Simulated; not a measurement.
# TiSi: how settings move the results, part 3 of 4

This session on TiSi sets out to relax the cell with several choices of functional.

DFT r2SCAN, scalar-relativistic, plane waves, PAW for the base; runs at other levels say so in their headings and inputs. The steps go on from the part before. Steps at another level of theory say so in their titles or inputs.

## Step 5: Relaxing with functional PBE

Contents of input.yaml:

```yaml
crystal:
  lattice:
    - [3.798949, 0.0, 0.0]
    - [0.0, 1.806697, 2.139481]
    - [0.0, -1.806697, 2.139481]
  atoms:
    - { symbol: Ti, position: [0.0, 0.044836, 0.044836] }
    - { symbol: Si, position: [0.5, 0.556664, 0.556664] }
basis:
  ecutwfc: 420
kpoints:
  mp_grid: { grid: [12, 16, 16] }
hamiltonian:
  xc: pbe
scf:
  occupations: { method: gaussian, width: 0.1 }
output:
  forces: true
  stress: true
  eigenvalues: true
relax:
  adjacent_minimum: "off"
  f_tol: 0.01
  max_steps: 60
  cell: { stress_tol: 0.05 }
```

Command:

```console
> dft run input.yaml --threads 1 --pin off --max-ram 2560MiB --backend cpu --events-out ev --progress --plain --runs-dir out
```

The program printed:

```text
Warning: RAYON_NUM_THREADS=1 ignored (pool sized by the plan → 1); use --threads N
Engine: dft, aarch64-unknown-linux-gnu
Pseudopotentials: kind: paw
Pseudopotential: Ti, paw, valence charge 12, recommended cutoff 420 eV (normal), Ti.paw
Pseudopotential: Si, paw, valence charge 4, recommended cutoff 420 eV (normal), Si.paw
Functional definition: PBE
  parameter kappa = 0.804
  parameter beta = 0.06672455060314922
  exchange = pbe_x(kappa = kappa, mu = beta*pi^2/3)
  correlation = pbe_c(beta = beta)
Crystal: 2 atoms, lattice volume = 29.369 Å³
Basis set: ecut = 420 eV, 573 PW (Γ), exchange–correlation on 54×40×40 points (8 copies of the dense FFT grid, shifted against one another)
Bands: 12, of which v1, the nominal top of the filled ones, is band 8 counted from 1 (7 counted from 0)
Symmetry: 4 space group operations
Space group: Amm2 (ITA 38), of the structure as read, at distance tolerance 3.1e-5 Å
k-points: 511 of 3072 (time reversal used)
Non-local potential: Ti, projectors of the file, l = 0: 3, l = 1: 2, l = 2: 3, l = 3: 1
Non-local potential: Si, projectors of the file, l = 0: 2, l = 1: 2, l = 2: 2
PAW form: soft (Blöchl's): semilocal exchange-correlation on the pseudo side does not see the compensation charge
PAW one-centre angular grid: Ti, 590 points (default); XC on 64 Gauss nodes
PAW one-centre angular grid: Si, 110 points (default); XC on 64 Gauss nodes
Initial density: superposition of atomic densities (neutral atoms: chi_scale 0, normalization atom), corrected by the library's trained network
Initial wavefunctions: pseudopotential atomic-orbital guess
Functional: x = pbe(κ = 0.804, μ = 0.2195149727645171), c = pbe(β = 0.06672455060314922)
SCF iter   1: F=—  HF=-3136.539886 eV  |F-HF|=—  |Δ(HF+E_count)|=         —  Δρ=4.04e-3  dr2=3.80e-3  ethr=1.77e-3  ⟨swp⟩=5.0  Hψ=32695  notcnv=0
preconditioner: auto → none  [metal: Δε(μ)=0.004 eV  Ē_g=6.184 eV  σ=0.100 eV  W_gap=0.03  n_scr=6 (ndim 8)  ℏωp=19.4 eV  f_vac=0.000  D(μ)=1.31/eV (n_scr^D=14)  sad-step TF]
SCF iter   2: F=—  HF=-3136.539217 eV  |F-HF|=—  |Δ(HF+E_count)|=   6.69e-4  Δρ=2.32e-3  dr2=1.57e-3  ethr=2.38e-5  ⟨swp⟩=1.1  Hψ=10299  notcnv=0
SCF iter   3: F=—  HF=-3136.539042 eV  |F-HF|=—  |Δ(HF+E_count)|=   1.74e-4  Δρ=3.00e-4  dr2=5.18e-5  ethr=9.83e-6  ⟨swp⟩=2.2  Hψ=7666  notcnv=0
SCF iter   4: F=—  HF=-3136.538989 eV  |F-HF|=—  |Δ(HF+E_count)|=   5.36e-5  Δρ=7.23e-5  dr2=9.13e-7  ethr=3.24e-7  ⟨swp⟩=2.0  Hψ=8007  notcnv=0
iter 5 did not close the SCF: its close was put off for the readings that it lacked (scf_convergence_deferred on its scf_iter line)
SCF iter   5: F=-3136.538989 eV  HF=-3136.538989 eV  |F-HF|=3.55e-8  |Δ(HF+E_count)|=   2.97e-8  Δρ=1.61e-5  dr2=6.11e-8  ethr=5.71e-9  ⟨swp⟩=2.0  Hψ=9419  notcnv=0
SCF iter   6: F=-3136.538989 eV  HF=-3136.538989 eV  |F-HF|=4.69e-10  |Δ(HF+E_count)|=  1.97e-10  Δρ=2.65e-6  dr2=1.09e-9  ethr=3.82e-10  ⟨swp⟩=2.1  Hψ=22468  notcnv=0
SCF 1 converged in 6 iterations: F = -3136.538989 eV  dr2 = 1.09e-9
relax step   1: F+E_penalty+E_count = -3136.53898875 eV  Δ(F+E_penalty+E_count) = +0.000e0 eV  max|allowed force component| = 3.936e-2 eV/Å  Δτ_max = 0.0000 Å  P = -0.105 GPa  Ω = 29.369 Å³  (6 SCF iters, dr2 threshold 1.00e-7 eV, accepted)
Crystal: 2 atoms, lattice volume = 29.264 Å³
Initial density: handed on by an earlier stage of this run
Initial wavefunctions: those handed on with the density
iter 1 solved again at ethr=3.76e-6 eV; its pass at ethr=3.10e-3 eV (dr2=6.02e-4 eV) is discarded
SCF iter   1: F=—  HF=-3136.541635 eV  |F-HF|=—  |Δ(HF+E_count)|=         —  Δρ=1.57e-3  dr2=6.65e-4  ethr=3.76e-6  ⟨swp⟩=1.9  Hψ=39742  notcnv=0
preconditioner: auto → none  [metal: Δε(μ)=0.003 eV  Ē_g=6.180 eV  σ=0.100 eV  W_gap=0.02  n_scr=6 (ndim 8)  ℏωp=19.4 eV  f_vac=0.000  D(μ)=1.24/eV (n_scr^D=6)]
SCF iter   2: F=—  HF=-3136.541512 eV  |F-HF|=—  |Δ(HF+E_count)|=   1.22e-4  Δρ=6.29e-4  dr2=5.46e-5  ethr=3.76e-6  ⟨swp⟩=2.0  Hψ=7781  notcnv=0
SCF iter   3: F=—  HF=-3136.541472 eV  |F-HF|=—  |Δ(HF+E_count)|=   4.04e-5  Δρ=1.69e-4  dr2=2.95e-6  ethr=3.41e-7  ⟨swp⟩=2.0  Hψ=7864  notcnv=0
iter 4 did not close the SCF: its close was put off for the readings that it lacked (scf_convergence_deferred on its scf_iter line)
SCF iter   4: F=-3136.541473 eV  HF=-3136.541473 eV  |F-HF|=2.89e-8  |Δ(HF+E_count)|=   9.93e-7  Δρ=2.79e-5  dr2=7.55e-8  ethr=1.85e-8  ⟨swp⟩=2.1  Hψ=8930  notcnv=0
iter 5 did not close the SCF: its close was put off for the readings that it lacked (scf_convergence_deferred on its scf_iter line)
SCF iter   5: F=-3136.541473 eV  HF=-3136.541473 eV  |F-HF|=3.22e-10  |Δ(HF+E_count)|=   3.83e-8  Δρ=3.86e-6  dr2=1.60e-9  ethr=4.72e-10  ⟨swp⟩=2.8  Hψ=10091  notcnv=0
SCF iter   6: F=-3136.541473 eV  HF=-3136.541473 eV  |F-HF|=2.14e-11  |Δ(HF+E_count)|=  4.92e-10  Δρ=4.24e-7  dr2=3.57e-11  ethr=1.00e-11  ⟨swp⟩=1.0  Hψ=18586  notcnv=0
SCF 2 converged in 6 iterations: F = -3136.541473 eV  dr2 = 3.57e-11
relax step   2: F+E_penalty+E_count = -3136.54147311 eV  Δ(F+E_penalty+E_count) = -2.484e-3 eV  max|allowed force component| = 3.367e-2 eV/Å  Δτ_max = 0.0066 Å  P = +0.073 GPa  Ω = 29.264 Å³  energy of the carried Pulay correction = +1.700e-5 eV  (6 SCF iters, dr2 threshold 2.00e-7 eV, accepted)
Crystal: 2 atoms, lattice volume = 29.352 Å³
Basis set: ecut = 420 eV, 577 PW (Γ), exchange–correlation on 54×40×40 points (8 copies of the dense FFT grid, shifted against one another)
iter 1 solved again at ethr=1.24e-5 eV; its pass at ethr=3.10e-3 eV (dr2=1.98e-3 eV) is discarded
SCF iter   1: F=—  HF=-3136.542725 eV  |F-HF|=—  |Δ(HF+E_count)|=         —  Δρ=3.16e-3  dr2=2.05e-3  ethr=1.24e-5  ⟨swp⟩=1.2  Hψ=39754  notcnv=0
preconditioner: auto → none  [metal: Δε(μ)=0.006 eV  Ē_g=6.172 eV  σ=0.100 eV  W_gap=0.03  n_scr=6 (ndim 8)  ℏωp=19.4 eV  f_vac=0.000  D(μ)=1.17/eV (n_scr^D=6)]
SCF iter   2: F=—  HF=-3136.542332 eV  |F-HF|=—  |Δ(HF+E_count)|=   3.93e-4  Δρ=1.32e-3  dr2=2.15e-4  ethr=1.24e-5  ⟨swp⟩=2.0  Hψ=8010  notcnv=0
SCF iter   3: F=—  HF=-3136.542347 eV  |F-HF|=—  |Δ(HF+E_count)|=   1.48e-5  Δρ=2.95e-4  dr2=7.88e-6  ethr=1.35e-6  ⟨swp⟩=2.1  Hψ=8208  notcnv=0
SCF iter   4: F=—  HF=-3136.542308 eV  |F-HF|=—  |Δ(HF+E_count)|=   3.85e-5  Δρ=5.22e-5  dr2=3.18e-7  ethr=4.93e-8  ⟨swp⟩=2.5  Hψ=9579  notcnv=0
iter 5 did not close the SCF: its close was put off for the readings that it lacked (scf_convergence_deferred on its scf_iter line)
SCF iter   5: F=-3136.542308 eV  HF=-3136.542308 eV  |F-HF|=3.13e-9  |Δ(HF+E_count)|=   1.05e-7  Δρ=8.30e-6  dr2=6.07e-9  ethr=1.98e-9  ⟨swp⟩=2.8  Hψ=10013  notcnv=0
SCF iter   6: F=-3136.542308 eV  HF=-3136.542308 eV  |F-HF|=9.32e-11  |Δ(HF+E_count)|=   3.70e-9  Δρ=8.99e-7  dr2=1.50e-10  ethr=3.79e-11  ⟨swp⟩=1.7  Hψ=18721  notcnv=0
SCF 3 converged in 6 iterations: F = -3136.542308 eV  dr2 = 1.50e-10
relax step   3: F+E_penalty+E_count = -3136.54230821 eV  Δ(F+E_penalty+E_count) = -8.351e-4 eV  max|allowed force component| = 5.220e-3 eV/Å  Δτ_max = 0.0214 Å  P = -0.729 GPa  Ω = 29.352 Å³  energy of the carried Pulay correction = +2.732e-6 eV  (6 SCF iters, dr2 threshold 2.00e-7 eV, accepted)
Crystal: 2 atoms, lattice volume = 29.083 Å³
iter 1 solved again at ethr=3.19e-7 eV; its pass at ethr=3.10e-3 eV (dr2=5.11e-5 eV) is discarded
SCF iter   1: F=—  HF=-3136.542622 eV  |F-HF|=—  |Δ(HF+E_count)|=         —  Δρ=4.28e-4  dr2=4.64e-5  ethr=3.19e-7  ⟨swp⟩=2.0  Hψ=40196  notcnv=0
preconditioner: auto → none  [metal: Δε(μ)=0.001 eV  Ē_g=6.223 eV  σ=0.100 eV  W_gap=0.00  n_scr=6 (ndim 8)  ℏωp=19.5 eV  f_vac=0.000  D(μ)=1.17/eV (n_scr^D=6)]
SCF iter   2: F=—  HF=-3136.542571 eV  |F-HF|=—  |Δ(HF+E_count)|=   5.15e-5  Δρ=1.87e-4  dr2=5.31e-6  ethr=2.90e-7  ⟨swp⟩=2.2  Hψ=8011  notcnv=0
iter 3 did not close the SCF: its close was put off for the readings that it lacked (scf_convergence_deferred on its scf_iter line)
SCF iter   3: F=-3136.542570 eV  HF=-3136.542570 eV  |F-HF|=2.56e-9  |Δ(HF+E_count)|=   7.37e-7  Δρ=3.44e-5  dr2=1.71e-7  ethr=3.32e-8  ⟨swp⟩=2.8  Hψ=8114  notcnv=0
iter 4 did not close the SCF: its close was put off for the readings that it lacked (scf_convergence_deferred on its scf_iter line)
SCF iter   4: F=-3136.542570 eV  HF=-3136.542570 eV  |F-HF|=7.27e-10  |Δ(HF+E_count)|=   3.14e-8  Δρ=6.13e-6  dr2=6.25e-9  ethr=1.07e-9  ⟨swp⟩=2.0  Hψ=8234  notcnv=0
iter 5 did not close the SCF: its close was put off for the readings that it lacked (scf_convergence_deferred on its scf_iter line)
SCF iter   5: F=-3136.542570 eV  HF=-3136.542570 eV  |F-HF|=2.23e-11  |Δ(HF+E_count)|=   2.27e-9  Δρ=9.35e-7  dr2=1.15e-10  ethr=3.90e-11  ⟨swp⟩=2.1  Hψ=8371  notcnv=0
SCF iter   6: F=-3136.542570 eV  HF=-3136.542570 eV  |F-HF|=3.64e-12  |Δ(HF+E_count)|=  4.55e-12  Δρ=1.04e-7  dr2=3.19e-12  ethr=1.00e-12  ⟨swp⟩=1.0  Hψ=18053  notcnv=0
SCF 4 converged in 6 iterations: F = -3136.542570 eV  dr2 = 3.19e-12
relax step   4: F+E_penalty+E_count = -3136.54257012 eV  Δ(F+E_penalty+E_count) = -2.619e-4 eV  max|allowed force component| = 9.490e-3 eV/Å  Δτ_max = 0.0018 Å  P = +0.566 GPa  Ω = 29.083 Å³  energy of the carried Pulay correction = +4.655e-5 eV  (6 SCF iters, dr2 threshold 2.00e-7 eV, accepted)
Crystal: 2 atoms, lattice volume = 29.225 Å³
iter 1 solved again at ethr=8.41e-7 eV; its pass at ethr=3.10e-3 eV (dr2=1.35e-4 eV) is discarded
SCF iter   1: F=—  HF=-3136.542885 eV  |F-HF|=—  |Δ(HF+E_count)|=         —  Δρ=6.45e-4  dr2=1.31e-4  ethr=8.41e-7  ⟨swp⟩=2.3  Hψ=39130  notcnv=0
preconditioner: auto → none  [metal: Δε(μ)=0.003 eV  Ē_g=6.199 eV  σ=0.100 eV  W_gap=0.02  n_scr=6 (ndim 8)  ℏωp=19.4 eV  f_vac=0.000  D(μ)=1.17/eV (n_scr^D=6)]
SCF iter   2: F=—  HF=-3136.542815 eV  |F-HF|=—  |Δ(HF+E_count)|=   6.92e-5  Δρ=2.49e-4  dr2=8.34e-6  ethr=8.18e-7  ⟨swp⟩=2.2  Hψ=7875  notcnv=0
SCF iter   3: F=—  HF=-3136.542816 eV  |F-HF|=—  |Δ(HF+E_count)|=   3.59e-7  Δρ=7.38e-5  dr2=5.12e-7  ethr=5.21e-8  ⟨swp⟩=2.2  Hψ=8096  notcnv=0
iter 4 did not close the SCF: its close was put off for the readings that it lacked (scf_convergence_deferred on its scf_iter line)
SCF iter   4: F=-3136.542816 eV  HF=-3136.542816 eV  |F-HF|=8.81e-9  |Δ(HF+E_count)|=   2.55e-7  Δρ=1.26e-5  dr2=1.42e-8  ethr=3.20e-9  ⟨swp⟩=2.3  Hψ=9437  notcnv=0
iter 5 did not close the SCF: its close was put off for the readings that it lacked (scf_convergence_deferred on its scf_iter line)
SCF iter   5: F=-3136.542816 eV  HF=-3136.542816 eV  |F-HF|=6.91e-11  |Δ(HF+E_count)|=   1.08e-8  Δρ=1.40e-6  dr2=1.79e-10  ethr=8.86e-11  ⟨swp⟩=3.0  Hψ=10379  notcnv=0
SCF iter   6: F=-3136.542816 eV  HF=-3136.542816 eV  |F-HF|=4.55e-12  |Δ(HF+E_count)|=  8.91e-11  Δρ=2.33e-7  dr2=9.90e-12  ethr=1.12e-12  ⟨swp⟩=1.0  Hψ=18637  notcnv=0
SCF 5 converged in 6 iterations: F = -3136.542816 eV  dr2 = 9.90e-12
relax step   5: F+E_penalty+E_count = -3136.54281612 eV  Δ(F+E_penalty+E_count) = -2.460e-4 eV  max|allowed force component| = 7.374e-4 eV/Å  Δτ_max = 0.0041 Å  P = -0.051 GPa  Ω = 29.225 Å³  energy of the carried Pulay correction = +2.342e-5 eV  (6 SCF iters, dr2 threshold 2.00e-7 eV, accepted)
Crystal: 2 atoms, lattice volume = 29.213 Å³
iter 1 solved again at ethr=1.66e-8 eV; its pass at ethr=3.10e-3 eV (dr2=2.66e-6 eV) is discarded
SCF iter   1: F=—  HF=-3136.542873 eV  |F-HF|=—  |Δ(HF+E_count)|=         —  Δρ=9.14e-5  dr2=2.99e-6  ethr=1.66e-8  ⟨swp⟩=2.0  Hψ=38636  notcnv=0
preconditioner: auto → none  [metal: Δε(μ)=0.002 eV  Ē_g=6.200 eV  σ=0.100 eV  W_gap=0.01  n_scr=6 (ndim 8)  ℏωp=19.4 eV  f_vac=0.000  D(μ)=1.17/eV (n_scr^D=6)]
SCF iter   2: F=—  HF=-3136.542831 eV  |F-HF|=—  |Δ(HF+E_count)|=   4.17e-5  Δρ=3.42e-5  dr2=1.22e-7  ethr=1.66e-8  ⟨swp⟩=2.0  Hψ=7986  notcnv=0
iter 3 did not close the SCF: its close was put off for the readings that it lacked (scf_convergence_deferred on its scf_iter line)
SCF iter   3: F=-3136.542831 eV  HF=-3136.542831 eV  |F-HF|=1.06e-8  |Δ(HF+E_count)|=   3.74e-8  Δρ=1.32e-5  dr2=1.40e-8  ethr=7.62e-10  ⟨swp⟩=2.0  Hψ=8041  notcnv=0
iter 4 did not close the SCF: its close was put off for the readings that it lacked (scf_convergence_deferred on its scf_iter line)
SCF iter   4: F=-3136.542831 eV  HF=-3136.542831 eV  |F-HF|=5.96e-11  |Δ(HF+E_count)|=   1.12e-8  Δρ=1.45e-6  dr2=2.30e-10  ethr=8.74e-11  ⟨swp⟩=2.0  Hψ=9376  notcnv=0
iter 5 did not close the SCF: its close was put off for the readings that it lacked (scf_convergence_deferred on its scf_iter line)
SCF iter   5: F=-3136.542831 eV  HF=-3136.542831 eV  |F-HF|=4.55e-13  |Δ(HF+E_count)|=  1.13e-10  Δρ=1.41e-7  dr2=2.16e-12  ethr=1.44e-12  ⟨swp⟩=3.0  Hψ=10353  notcnv=0
SCF iter   6: F=-3136.542831 eV  HF=-3136.542831 eV  |F-HF|=0.00e0  |Δ(HF+E_count)|=    0.00e0  Δρ=2.62e-8  dr2=7.93e-14  ethr=1.00e-12  ⟨swp⟩=1.0  Hψ=14308  notcnv=0
SCF 6 converged in 6 iterations: F = -3136.542831 eV  dr2 = 7.93e-14
relax step   6: F+E_penalty+E_count = -3136.54283144 eV  Δ(F+E_penalty+E_count) = -1.531e-5 eV  max|allowed force component| = 3.560e-5 eV/Å  Δτ_max = 0.0003 Å  P = -0.000 GPa  Ω = 29.213 Å³  energy of the carried Pulay correction = +2.532e-5 eV  (6 SCF iters, dr2 threshold 4.87e-8 eV, accepted)
Initial wavefunctions: pseudopotential atomic-orbital guess (no wavefunctions were taken with the density)
iter 1 solved again at ethr=3.05e-8 eV; its pass at ethr=3.10e-3 eV (dr2=4.89e-6 eV) is discarded
SCF iter   1: F=—  HF=-3136.542843 eV  |F-HF|=—  |Δ(HF+E_count)|=         —  Δρ=8.26e-5  dr2=5.10e-8  ethr=3.05e-8  ⟨swp⟩=2.9  Hψ=48975  notcnv=0
SCF iter   2: F=—  HF=-3136.542805 eV  |F-HF|=—  |Δ(HF+E_count)|=   3.87e-5  Δρ=4.13e-5  dr2=1.28e-8  ethr=3.19e-10  ⟨swp⟩=2.0  Hψ=8311  notcnv=0
SCF iter   3: F=—  HF=-3136.542806 eV  |F-HF|=—  |Δ(HF+E_count)|=   1.07e-6  Δρ=4.08e-6  dr2=1.98e-9  ethr=8.02e-11  ⟨swp⟩=2.4  Hψ=8110  notcnv=0
SCF iter   4: F=—  HF=-3136.542806 eV  |F-HF|=—  |Δ(HF+E_count)|=   8.35e-9  Δρ=5.70e-7  dr2=1.00e-10  ethr=1.24e-11  ⟨swp⟩=2.2  Hψ=7850  notcnv=0
iter 5 did not close the SCF: its close was put off for the readings that it lacked (scf_convergence_deferred on its scf_iter line)
SCF iter   5: F=-3136.542806 eV  HF=-3136.542806 eV  |F-HF|=4.55e-13  |Δ(HF+E_count)|=  4.18e-11  Δρ=1.43e-7  dr2=4.72e-12  ethr=1.00e-12  ⟨swp⟩=1.4  Hψ=6546  notcnv=0
SCF iter   6: F=-3136.542806 eV  HF=-3136.542806 eV  |F-HF|=9.09e-13  |Δ(HF+E_count)|=  2.27e-12  Δρ=2.07e-8  dr2=3.56e-14  ethr=1.00e-12  ⟨swp⟩=3.8  Hψ=21631  notcnv=0
SCF 7 converged in 6 iterations: F = -3136.542806 eV  dr2 = 3.56e-14
relax step   7: F+E_penalty+E_count = -3136.54280582 eV  Δ(F+E_penalty+E_count) = +2.561e-5 eV  max|allowed force component| = 3.564e-5 eV/Å  Δτ_max = 0.0000 Å  P = -0.000 GPa  Ω = 29.213 Å³  stress off target by 7.40e-3 GPa  SCF on the basis re-selected at this cell (its energy is not comparable with the rows above)  (6 SCF iters)
basis re-selected at this cell: Δ(F+E_penalty+E_count) = +2.561e-5 eV, ΔP = +0.000 GPa vs the last step (what re-selecting the basis moved, of the pressure what is left beyond the Pulay correction that the steps carried, after the strain that the cell walked since its last selection, with what the two solves' SCF thresholds leave and, on support functions, any second-order correction that the steps lacked; it is no measure of the basis error at this ecutwfc). This SCF's stress stands 7.40e-3 GPa from its target on what of the cell is left free (relax.cell.stress_tol is 5.00e-2 GPa) and its largest allowed force component is 3.56e-5 eV/Å (relax.f_tol is 1.00e-2 eV/Å): within both
SCF converged after 6 iterations
Free energy (F): -3136.542806 eV
Harris-Foulkes:  -3136.542806 eV  (|F-HF|=9.09e-13)
Internal energy: -3136.536951 eV  (E = F + TS)
E sigma→0 (E₀):  -3136.539879 eV
Entropy (-TS):   -0.005855 eV (-2.927 meV/atom)
Fermi energy:    13.420942 eV
--- Per-component energies (eV) ---
  E_band       = -128.012364
  E_kinetic    = 316.781757
  E_local      = -959.240142  (includes V_loc(G=0)·N_el)
  E_nonlocal   = 33.848713
  E_hartree    = 413.120579
  E_xc         = -154.727150
  E_vxc        = -171.526296  (∫ρ·V_xc dr)
  E_paw        = -1560.774233  (= ΣΔE_a)
  E_vpaw       = -174.117697  (= ΣTr[D̂ρ^β])
  E_aug_tail   = 0.000144  (compensation charges beyond the density's cutoff)
  E_ewald      = -1225.546619
  E_smearing   = -0.005855  (= −TS)
  E_closure    = -0.000000  (closes the sum)
  Σ components = -3136.542806   (vs F -3136.542806, Δ=0.00e0)
--- Forces (eV/Å), atoms counted from 1 ---
  atom   1  Ti     0.00000000     0.00000000    -0.00003565
  atom   2  Si    -0.00000000    -0.00000000     0.00003564
  max |Σ_I F_I| component: 3.45e-9 eV/Å
--- Stress (GPa, compression-positive) ---
        0.005394       0.000000      -0.000000
        0.000000      -0.007396       0.000000
       -0.000000       0.000000       0.001857
  P = ⅓ Tr σ = -0.0000 GPa (-0.000 kbar)
--- Band table (eV; the first three rows and the last of 511) ---
  k-point 0: bands = ["-43.2713", "-19.6876", "-19.2681", "-19.1623", "1.6478", "10.9811", "11.6468", "12.2469", "15.1008", "15.7427", "16.3800", "18.6362"]
  k-point 1: bands = ["-43.2686", "-19.6848", "-19.2790", "-19.1723", "1.7267", "11.0453", "11.5952", "12.2505", "15.1704", "15.7558", "16.2799", "18.1481"]
  k-point 2: bands = ["-43.2608", "-19.6769", "-19.3226", "-19.1878", "1.9619", "11.2183", "11.4539", "12.2152", "15.3498", "15.8161", "16.0345", "17.0190"]
  k-point 510: bands = ["-43.1307", "-19.7238", "-19.6557", "-19.5761", "8.5886", "9.5927", "9.9969", "10.3216", "15.5429", "15.9994", "16.0670", "17.4496"]
--- Relaxed structure (6 steps of the walk, 6 accepted, 1 SCFs on fresh bases) ---
  F+E_penalty+E_count = -3136.54280582 eV   max|allowed force component| = 3.564e-5 eV/Å   (the final SCF, on the basis selected at the relaxed cell)
  cell:  # Å, volume = 29.2129 Å³
    - [3.818419309533013, -1.470144229839086e-18, 2.5532532680882368e-18]
    - [7.387652968347567e-19, 1.819292098541356, 2.1026122569520447]
    - [2.1371021366383903e-18, -1.819292098541356, 2.1026122569520447]
  atoms:
    - { symbol: Ti, position: [-3.7003286955002375e-19, 0.050754138207003696, 0.050754138207003696] }
    - { symbol: Si, position: [0.5, 0.5507458617929963, 0.5507458617929963] }
```

It took 2.6 min on 1 thread of Arm Neoverse V1, shared host; peak memory 0.54 GiB.

Step by step:

| step | energy from step 1 (eV/cell) | largest force component (eV/Å) | pressure (GPa) | volume (Å³) |
| --- | --- | --- | --- | --- |
| 1 | 0.0000 | 0.0394 | -0.10 | 29.37 |
| 2 | -0.0025 | 0.0337 | 0.07 | 29.26 |
| 3 | -0.0033 | 0.0052 | -0.73 | 29.35 |
| 4 | -0.0036 | 0.0095 | 0.57 | 29.08 |
| 5 | -0.0038 | 0.0007 | -0.05 | 29.22 |
| 6 | -0.0038 | 0.0000 | 0.00 | 29.21 |
| 7 | -0.0038 | 0.0000 | 0.00 | 29.21 |

Step 1 is the start. Step 7 repeats the geometry before it on a plane-wave basis chosen anew for that cell, so its energy need not be comparable with the rows above.

Lengths and angles in the start's conventional setting:

|  | before | after | change |
| --- | --- | --- | --- |
| a (Å) | 3.799 | 3.818 | +0.5 % |
| b (Å) | 3.613 | 3.639 | +0.7 % |
| c (Å) | 4.279 | 4.205 | -1.7 % |
| volume (Å³/atom) | 14.68 | 14.61 | -0.5 % |
| shortest distance (Å) | 2.622 | 2.637 | +0.6 % |
| space group (0.01 Å) | Amm2 | Cmmm | changed |

This run gives -1568.2699 eV/atom at zero smearing, volume 14.61 Å³/atom and no gap on the mesh.

(Continued in part 4 of 4.)
